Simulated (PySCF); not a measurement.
# N-tert-Butylacetamide (C6H13NO): geometry, NMR shifts

Aim: predict the NMR shifts of N-tert-Butylacetamide (C6H13NO) (`CC(=O)NC(C)(C)C`).

Computed with PySCF 2.14.0, with density-fitted response routines of our own, on a single molecule in the gas phase. Atoms are numbered from 0 throughout.

## Step 1: Starting geometry

21 atoms, charge 0, multiplicity 1; geometry from: MMFF94s.

Bonds of the start (Å): C0–C1 1.51, C1–O2 1.22, C1–N3 1.38, N3–C4 1.47, C4–C5 1.54, C4–C6 1.54, C4–C7 1.54, C0–H8 1.09, C0–H9 1.09, C0–H10 1.09, N3–H11 1.01, C5–H12 1.10, C5–H13 1.09, C5–H14 1.10, C6–H15 1.10, C6–H16 1.09, C6–H17 1.10, C7–H18 1.10, C7–H19 1.10, C7–H20 1.10.

## Step 2: Optimising the geometry at PBE0-D3(BJ)/def2-SVP

Job settings and geometry (Å):

```
{"job": {"xc": "PBE0", "basis": "def2-SVP", "d3": "d3bj", "grid": 1, "kind": "geom"}, "charge": 0, "multiplicity": 1}
C      3.001518    -0.354421     0.222968
C      1.694462     0.388763     0.151460
O      1.644106     1.611110     0.093908
N      0.599491    -0.447658     0.139373
C     -0.800014    -0.001200     0.066477
C     -1.064290     0.766413    -1.238403
C     -1.162011     0.872789     1.277691
C     -1.700552    -1.250378     0.084515
H      2.967012    -1.106601     1.016279
H      3.812273     0.346425     0.440169
H      3.195061    -0.843805    -0.735422
H      0.772398    -1.444019     0.178093
H     -2.124993     1.023377    -1.338147
H     -0.497428     1.701708    -1.285591
H     -0.779268     0.167664    -2.111176
H     -2.226537     1.133256     1.273319
H     -0.597994     1.810916     1.289337
H     -0.946826     0.350870     2.217248
H     -1.478650    -1.909237    -0.763242
H     -2.761396    -0.981062     0.032353
H     -1.546361    -1.834913     0.999155
```

Command:

```bash
OMP_NUM_THREADS=1 python probes_run.py task.json out
```

One launch serves the whole session: the jobs run in the order shown.

**Question.** This job is followed by: GIAO PBE0/pcSseg-1 NMR shielding, non-relativistic, gas phase. Predict these results of the whole session: point group; rotational constants (main isotopes); 13C shifts against TMS (PBE0/pcSseg-1, means over atoms taken as alike); 1H shifts against TMS (PBE0/pcSseg-1, means over atoms taken as alike); 17O shifts against H2O (PBE0/pcSseg-1); 15N shifts against NH3 (PBE0/pcSseg-1).

The runs gave:

| quantity | value |
| --- | --- |
| point group | C1 |
| rotational constants (main isotopes) | 3.31, 1.38, 1.25 GHz |
| 13C shifts against TMS (PBE0/pcSseg-1, means over atoms taken as alike) | 169.6, 50.0, 29.2, 24.8 ppm |
| 1H shifts against TMS (PBE0/pcSseg-1, means over atoms taken as alike) | 4.19, 1.81, 1.32 ppm |
| 17O shifts against H2O (PBE0/pcSseg-1) | 446.2 ppm |
| 15N shifts against NH3 (PBE0/pcSseg-1) | 151.4 ppm |
| measured, and computed on the same scale | C4 δ 49.9, 50.0; C5 δ 28.6, 29.2; H12 δ 1.28, 1.32 ppm |

**Reading.** Relaxing lowered the energy by 0.057 eV in 10 steps; the close pair that moved most is C1–N3, from 1.378 to 1.360 Å. No frequency check was run at this level, so the end point may be a saddle. At PBE0/pcSseg-1: The widest tensor belongs to O2: span 777 ppm, with a paramagnetic part of -516 ppm. Against the measured 13C shifts the unscaled results are off by 0.3 ppm on average (signed mean +0.3, 2 signals). The one measured 1H shift is missed by +0.04 ppm (computed less measured, unscaled). Vibration, temperature and solvent are missing from the calculation, and it holds one conformer, so part of the miss against the measured shifts is not the functional's.

**Sources of the measured values.**

Pretsch, Buehlmann, Badertscher, Structure Determination of Organic Compounds, 4th ed. (2009) reports, for a solution: 13C shift of C4 against TMS 49.9 ppm; 13C shift of C5, C6, C7 against TMS 28.6 ppm; 1H shift of H12, H13, H14, H15, H16 and 4 more against TMS 1.28 ppm.

Wall times with 21 atoms in the input: PBE0/pcSseg-1 NMR shielding, 31 s; PBE0-D3(BJ)/def2-SVP geometry optimisation, 2 min. They ran on one thread (processor not recorded). Each time covers all that its run computed.
